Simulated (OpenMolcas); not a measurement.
**Pd²⁺ among point charges: CASSCF and CASPT2 levels and susceptibility**

How does a field of 4 point charges split the states of Pd²⁺, and what χT follows?

The numbers are computed with OpenMolcas 26.06 (state-averaged CASSCF and CASPT2, spin-orbit coupling by RASSI with atomic mean-field integrals), except any that are marked as measured or tabulated.

### Step 1. The atom as given

```
Species                           : Pd²⁺ (palladium, Z = 46, 44 electrons)
Basis                             : ANO-RCC-VDZP [6s5p3d1f], 43 functions
Scalar Hamiltonian                : DKH2, point nucleus
Inactive shells                   : 1s 2s 2p 3s 3p 3d 4s 4p
Active space                      : 8 electrons in 5 orbitals (4d)
Some configurations of this space : 4d8
Orbitals                          : optimised for each spin and parity, averaged over all roots
```

Outer shells as boxes (Hund's rule):

4d8
```
4d [↑↓][↑↓][↑↓][↑ ][↑ ]
```

The ion sits among 4 point charges of -2 e arranged as a tetrahedron (Td), 2.06 Å from the ion.

Each step is its own input file, run in one work folder so that later steps find the files of earlier ones. Labels, J, g values, rates, χT and fits are worked out afterwards by a script from the matrices that RASSI stores.

### Step 2. GATEWAY and SEWARD: basis and integrals

Contents of a.inp:

```
&GATEWAY
Coord
1

Pd 0.0 0.0 0.0
Basis=ANO-RCC-VDZP
Group=NoSym
NoMove
AngMom=0.0 0.0 0.0
AMFI
XField
4 Angstrom 0
1.189342 1.189342 1.189342 -2.000000
1.189342 -1.189342 -1.189342 -2.000000
-1.189342 1.189342 -1.189342 -2.000000
-1.189342 -1.189342 1.189342 -2.000000
&SEWARD
```

Started as:

```console
> OMP_NUM_THREADS=1 MOLCAS_MEM=1689 MOLCAS_PROJECT=a pymolcas a.inp > a.log
```

The log of the run:

```text
Basis set label: PD.ANO-RCC...6S5P3D1F.

      Electronic valence basis set:
      ------------------
      Associated Effective Charge  46.000000 au
      Associated Actual Charge     46.000000 au
      Nuclear Model: Point charge

      Shell  nPrim  nBasis  Cartesian Spherical Contaminant
         s      21       6        X
         p      18       5        X
         d      13       3                 X
         f       6       1                 X
                  Relativistic Douglas-Kroll-Hess integrals:
                    - DKH order of Hamiltonian: 2
                    - DKH order of Properties : 0
                  Atomic mean-field integrals
```

### Step 3. Reference wave functions, triplets, 10 roots

Contents of a.inp:

```
&RASSCF
FileOrb=start.orb
Symmetry=1
Spin=3
nActEl=8 0 0
Inactive=18
Ras2=5
CIRoot=10 10 1
SDav=10
CIMx=300
Iter=120 100
PrWF=0.3
OrbListing=Nothing
MaxOrb=0
>>> COPY $Project.JobIph JOB001
```

Started as:

```console
> OMP_NUM_THREADS=1 MOLCAS_MEM=1689 MOLCAS_PROJECT=a pymolcas a.inp > a.log
```

start.orb holds the contracted functions of the basis, ordered by shell, or the orbitals of the step before.

The log of the run, cut to the lines that bear on the results:

```text
[...]
      Number of active orbitals                  5
[...]
      Spin quantum number                      1.0
[...]
      Active orbitals                            5
[...]
      Number of CSFs                            10
      Number of root(s) required                10
[...]
      Convergence after 11 iterations
[...]
      Natural orbitals and occupation numbers for root  1
      sym 1:   2.000000   1.008929   1.008929   1.991071   1.991071
      Natural orbitals and occupation numbers for root  2
      sym 1:   1.031311   1.031311   1.968689   2.000000   1.968689
      Natural orbitals and occupation numbers for root  3
      sym 1:   1.051040   1.948960   1.051040   2.000000   1.948960
::    RASSCF root number  1 Total energy:  -5045.16253027
::    RASSCF root number  2 Total energy:  -5045.16253027
::    RASSCF root number  3 Total energy:  -5045.16253027
[...]
::    RASSCF root number  7 Total energy:  -5045.13872081
::    RASSCF root number  8 Total energy:  -5045.09117858
::    RASSCF root number  9 Total energy:  -5045.09117858
::    RASSCF root number 10 Total energy:  -5045.09117858
```

### Step 4. Reference wave functions, singlets, 15 roots

Contents of a.inp:

```
&RASSCF
FileOrb=start.orb
Symmetry=1
Spin=1
nActEl=8 0 0
Inactive=18
Ras2=5
CIRoot=15 15 1
SDav=15
CIMx=300
Iter=120 100
PrWF=0.3
OrbListing=Nothing
MaxOrb=0
>>> COPY $Project.JobIph JOB002
```

The log of the run, cut to the lines that bear on the results:

```text
[...]
      Number of active orbitals                  5
[...]
      Spin quantum number                      0.0
[...]
      Active orbitals                            5
[...]
      Number of CSFs                            15
      Number of root(s) required                15
[...]
      Convergence after  7 iterations
[...]
      Natural orbitals and occupation numbers for root  1
      sym 1:   1.362918   1.635370   1.637196   1.364515   2.000000
      Natural orbitals and occupation numbers for root  2
      sym 1:   1.626848   1.349075   1.652613   1.371519   1.999945
      Natural orbitals and occupation numbers for root  3
      sym 1:   1.365530   1.366414   2.000000   1.634532   1.633524
::    RASSCF root number  1 Total energy:  -5045.10352938
::    RASSCF root number  2 Total energy:  -5045.10352938
::    RASSCF root number  3 Total energy:  -5045.10352938
[...]
::    RASSCF root number 12 Total energy:  -5045.06663122
::    RASSCF root number 13 Total energy:  -5045.06507198
::    RASSCF root number 14 Total energy:  -5045.06507198
::    RASSCF root number 15 Total energy:  -5044.94425520
```

### Step 5. State interaction with spin-orbit coupling

Contents of a.inp:

```
&RASSI
NrOfJobIphs=2 10 15
1 2 3 4 5 6 7 8 9 10
1 2 3 4 5 6 7 8 9 10 11 12 13 14 15
IphNames
JOB001
JOB002
EJob
SpinOrbit
DIPRint=1.0
SOCoupling=1000.0
Subsets=2
Property=9
'ANGMOM' 1 'ANGMOM' 2 'ANGMOM' 3 'MLTPL  1' 1 'MLTPL  1' 2 'MLTPL  1' 3
'AMFI' 1 'AMFI' 2 'AMFI' 3
SOProperty=3
'ANGMOM' 1 'ANGMOM' 2 'ANGMOM' 3
```

The log of the run, cut to the lines that bear on the results:

```text
SPIN-FREE ENERGIES:
  (Shifted by EMIN (a.u.) =      -5045.1625302704)
 SF State       Relative EMIN(au)   Rel lowest level(eV)    D:o, cm**(-1)      L_eff
     1             0.0000000000        0.0000000000              0.0000         3.0
     2             0.0000000000        0.0000000000              0.0000         3.0
     3             0.0000000000        0.0000000000              0.0000         3.0
     4             0.0109058013        0.2967619709           2393.5467         3.0
     5             0.0109058013        0.2967619709           2393.5467         3.0
     6             0.0109058013        0.2967619709           2393.5467         3.0
     7             0.0238094608        0.6478884329           5225.5726         3.0
    11             0.0590008903        1.6054960141          12949.1986         2.1
    12             0.0590008903        1.6054960141          12949.1986         2.1
    13             0.0590008903        1.6054960141          12949.1986         2.1
[...]
Eigenvalues of complex Hamiltonian:
   -----------------------------------
  (Shifted by EMIN (a.u.) =      -5045.1625302704)
 SO State       Relative EMIN(au)   Rel lowest level(eV)    D:o, cm**(-1)     J-value
     1            -0.0110926836        0.0000000000              0.0000         3.2
     2            -0.0085144759        0.0701566062            565.8512         2.9
     3            -0.0085144759        0.0701566063            565.8512         3.4
     4            -0.0085144759        0.0701566063            565.8512         3.0
     5            -0.0054664866        0.1530966200           1234.8075         2.9
     6            -0.0054664866        0.1530966200           1234.8075         3.3
     7            -0.0005964417        0.2856172924           2303.6588         3.1
     8            -0.0005964417        0.2856172924           2303.6588         2.8
     9            -0.0005964417        0.2856172924           2303.6588         2.8
    10             0.0105209186        0.5881360789           4743.6374         2.4
    11             0.0105209186        0.5881360789           4743.6374         2.4
[...]
```

These steps: 4.7 s of run time, 1 thread of Arm Neoverse V2, shared host.

Spin-free states, with their symmetry labels:

| state | degeneracy | E (cm-1) | free-ion L (%) |
| --- | --- | --- | --- |
| 3T1 | 3 | 0 | F (100) |
| 3T2 | 3 | 2394 | F (100) |
| 3A2 | 1 | 5226 | F (100) |
| 1T2 | 3 | 12949 | D (96) |
| 1E | 2 | 13399 | D (86) |
| 3T1 | 3 | 15660 | P (100) |
| 1T2 | 3 | 19516 | G (96) |
| 1T1 | 3 | 20659 | G (100) |
| 1A1 | 1 | 21047 | G (99) |
| 1E | 2 | 21390 | G (86) |
| 1A1 | 1 | 47906 | S (99) |

With spin-orbit coupling:

```csv
E (cm-1),Degeneracy,Label,2S+1
0.0,1,A1,3
565.9,3,T1,3
1235,2,E,3
2304,3,T2,3
4744,3,T2,3
5031,3,T1,3
5610,1,A2,3
6190,2,E,3
8463,3,T2,3
14490,2,E,1
14683,3,T2,1
18795,3,T2,3
18866,3,T1,3
18996,2,E,3
19159,1,A1,3
22145,3,T2,1
23205,3,T1,1
23604,1,A1,1
24104,2,E,1
50807,1,A1,1
```

Powder χT (cm³ K/mol): 0.02 at 2 K, 0.05 at 5 K, 0.10 at 10 K, 0.19 at 20 K, 0.48 at 50 K, 0.96 at 100 K, 1.42 at 150 K, 1.83 at 200 K, 2.17 at 250 K, 2.43 at 300 K.

A ligand-field fit to the states below 45000 cm-1 gives 10Dq = -2787 cm-1, B = 917 cm-1 and C = 3677 cm-1 (C/B = 4.01), with a deviation of 87 cm-1.

### Step 6. CASPT2: IPEA 0.25, imaginary shift 0.1 (closed shells correlated: 4s 4p)

Contents of a.inp:

```
>>> COPY JOB001 $Project.JobIph
&CASPT2
Multistate=10 1 2 3 4 5 6 7 8 9 10
NoMult
Frozen=14
IPEA=0.25
Imaginary=0.1
MaxIter=60
WThr=0.0 0.3 0.05
PrWF=0.5
NoMix
>>> COPY JOB002 $Project.JobIph
&CASPT2
Multistate=15 1 2 3 4 5 6 7 8 9 10 11 12 13 14 15
NoMult
Frozen=14
IPEA=0.25
Imaginary=0.1
MaxIter=60
WThr=0.0 0.3 0.05
PrWF=0.5
NoMix
```

Started as:

```console
> OMP_NUM_THREADS=1 MOLCAS_MEM=1689 MOLCAS_PROJECT=a pymolcas a.inp > a.log
```

The log of the run:

```text
Orbital specifications:
      -----------------------

      Symmetry species                           1
                                                 a
      Frozen orbitals                           14
      Inactive orbitals                          4
      Active orbitals                            5
      Secondary orbitals                        20
      Deleted orbitals                           0
      Number of basis functions                 43
Type of calculation                        SS-CASPT2
      Fock operator                              state-specific
      IPEA shift                                 0.25
      Real shift                                 0.00
      Imaginary shift                            0.10
      The input orbitals will be transformed to quasi-canonical
Reference energy:       -5045.1625302704
      E2 (Non-variational):      -0.3488815084
      Shift correction:          -0.0001879745
      E2 (Variational):          -0.3490694829
      Total energy:           -5045.5115997533
      Residual norm:              0.0000001620
      Reference weight:           0.93018
      Contributions to the CASPT2 correlation energy
      Active & Virtual Only:         -0.1773724339
      One Inactive Excited:          -0.1255919356
      Two Inactive Excited:          -0.0459171389
Reference energy:       -5045.1625302704
      E2 (Non-variational):      -0.3492241064
      Shift correction:          -0.0001893235
      E2 (Variational):          -0.3494134300
      Total energy:           -5045.5119437004
      Residual norm:              0.0000001839
      Reference weight:           0.93000
      Contributions to the CASPT2 correlation energy
      Active & Virtual Only:         -0.1775817306
      One Inactive Excited:          -0.1257067910
      Two Inactive Excited:          -0.0459355848
::    CASPT2 Root  1     Total energy:  -5045.51159975
::    CASPT2 Root  2     Total energy:  -5045.51194370
::    CASPT2 Root  3     Total energy:  -5045.51222938
::    CASPT2 Root  4     Total energy:  -5045.50284686
::    CASPT2 Root  5     Total energy:  -5045.50324103
::    CASPT2 Root  6     Total energy:  -5045.50337861
::    CASPT2 Root  7     Total energy:  -5045.48619649
::    CASPT2 Root  8     Total energy:  -5045.45053325
::    CASPT2 Root  9     Total energy:  -5045.45053036
::    CASPT2 Root 10     Total energy:  -5045.45051751
Orbital specifications:
      -----------------------

      Symmetry species                           1
                                                 a
      Frozen orbitals                           14
      Inactive orbitals                          4
      Active orbitals                            5
      Secondary orbitals                        20
      Deleted orbitals                           0
      Number of basis functions                 43
Type of calculation                        SS-CASPT2
      Fock operator                              state-specific
      IPEA shift                                 0.25
      Real shift                                 0.00
      Imaginary shift                            0.10
      The input orbitals will be transformed to quasi-canonical
Reference energy:       -5045.1035293801
      E2 (Non-variational):      -0.3623278939
      Shift correction:          -0.0002462011
      E2 (Variational):          -0.3625740950
      Total energy:           -5045.4661034751
      Residual norm:              0.0000009018
      Reference weight:           0.92534
      Contributions to the CASPT2 correlation energy
      Active & Virtual Only:         -0.1848107323
      One Inactive Excited:          -0.1262373333
      Two Inactive Excited:          -0.0512798283
Reference energy:       -5045.1035293801
      E2 (Non-variational):      -0.3621732929
      Shift correction:          -0.0002465382
      E2 (Variational):          -0.3624198311
      Total energy:           -5045.4659492113
      Residual norm:              0.0000008886
      Reference weight:           0.92536
      Contributions to the CASPT2 correlation energy
      Active & Virtual Only:         -0.1847148650
      One Inactive Excited:          -0.1261929912
      Two Inactive Excited:          -0.0512654367
::    CASPT2 Root  1     Total energy:  -5045.46610348
::    CASPT2 Root  2     Total energy:  -5045.46594921
::    CASPT2 Root  3     Total energy:  -5045.46610438
::    CASPT2 Root  4     Total energy:  -5045.46176217
::    CASPT2 Root  5     Total energy:  -5045.46181418
::    CASPT2 Root  6     Total energy:  -5045.43378076
::    CASPT2 Root  7     Total energy:  -5045.43378086
::    CASPT2 Root  8     Total energy:  -5045.43378323
::    CASPT2 Root  9     Total energy:  -5045.42529403
::    CASPT2 Root 10     Total energy:  -5045.42538736
::    CASPT2 Root 11     Total energy:  -5045.42538762
::    CASPT2 Root 12     Total energy:  -5045.42756334
::    CASPT2 Root 13     Total energy:  -5045.42328901
::    CASPT2 Root 14     Total energy:  -5045.42319692
::    CASPT2 Root 15     Total energy:  -5045.32565818
```

This run: 2.1 s of run time, 1 thread of Arm Neoverse V2, shared host.

SS-CASPT2: lowest energy less the reference's lowest, -0.3494 hartree; reference weights 0.921 to 0.931.

States without spin-orbit coupling:

| state | degeneracy | E (cm-1) | free-ion L (%) |
| --- | --- | --- | --- |
| 3T1 | 3 | 0 | F (100) |
| 3T2 | 3 | 1925 | F (100) |
| 3A2 | 1 | 5647 | F (100) |
| 1T2 | 3 | 10068 | D (96) |
| 1E | 2 | 11004 | D (86) |
| 3T1 | 3 | 13475 | P (100) |
| 1T2 | 3 | 17150 | G (96) |
| 1A1 | 1 | 18515 | G (99) |
| 1T1 | 3 | 18999 | G (100) |
| 1E | 2 | 19463 | G (86) |
| 1A1 | 1 | 40881 | S (99) |

With spin-orbit coupling:

| E (cm-1) | Degeneracy | Label | 2S+1 |
| --- | --- | --- | --- |
| 0 | 1 | A1 | 3 |
| 500 | 3 | T1 | 3 |
| 1030 | 2 | E | 3 |
| 2150 | 3 | T2 | 3 |
| 4520 | 3 | T2 | 3 |
| 4650 | 3 | T1 | 3 |
| 5150 | 1 | A2 | 3 |
| 5810 | 2 | E | 3 |
| 8370 | 3 | T2 | 3 |
| 12290 | 2 | E | 1 |
| 12430 | 3 | T2 | 1 |
| 16440 | 3 | T2 | 3 |
| 16700 | 3 | T1 | 3 |
| 16780 | 2 | E | 3 |
| 16900 | 1 | A1 | 3 |
| 19820 | 3 | T2 | 1 |
| 21100 | 1 | A1 | 1 |
| 21570 | 3 | T1 | 1 |
| 22200 | 2 | E | 1 |
| 43880 | 1 | A1 | 1 |

Powder χT (cm³ K/mol): 0.02 at 2 K, 0.05 at 5 K, 0.11 at 10 K, 0.22 at 20 K, 0.55 at 50 K, 1.09 at 100 K, 1.61 at 150 K, 2.04 at 200 K, 2.38 at 250 K, 2.63 at 300 K.

A ligand-field fit to the states below 45000 cm-1 gives 10Dq = -3348 cm-1, B = 813 cm-1 and C = 3055 cm-1 (C/B = 3.76), with a deviation of 464 cm-1.

### Step 7. The methods side by side

A. CASSCF
B. SS-CASPT2, IPEA 0.25, imaginary shift 0.1 (closed shells correlated: 4s 4p)

| method | ground state | first state of that spin (cm-1) | first gap with spin-orbit (cm-1) | χT at 300 K |
| --- | --- | --- | --- | --- |
| A | 3T1 | 3T2 2394 | 565.9 | 2.43 |
| B | 3T1 | 3T2 1925 | 497.6 | 2.63 |

### Step 8. Outcome

| quantity | value |
| --- | --- |
| method | SS-CASPT2, IPEA 0.25, imaginary shift 0.1 (closed shells correlated: 4s 4p) |
| spin-free ground state | 3T1, 3-fold in its orbital part |
| first state of the same spin within the active space | 3T2 at 1920 cm⁻¹ |
| lowest level | 1-fold A1 |
| next level | 497.6 cm⁻¹ |
| χT at 300 K | 2.63 cm³ K/mol |
| effective moment at 300 K | 4.59 μB |

Cost by method:

| method | time of its own steps | time with the reference |
| --- | --- | --- |
| A. CASSCF | 4.7 s | 4.7 s |
| B. SS-CASPT2, IPEA 0.25, imaginary shift 0.1, +4s 4p | 2.1 s | 6.8 s |

Times are of one thread on a shared host.

The spin-free ground state (3T1) comes to 100 % from free-ion F terms and keeps the highest spin of the shell. χT at 300 K is 2.63, against 1.00 cm³ K/mol for the spin alone, so orbital moment adds to it. A ligand-field fit to the states below 45000 cm-1 gives 10Dq = -3348 cm-1, B = 813 cm-1 and C = 3055 cm-1 (C/B = 3.76), with a deviation of 464 cm-1. CASPT2 does not keep the components of a term degenerate, and the means are used. The field of point charges can differ much from that of real complexes. This is an electrostatic model: the charges have no orbitals.
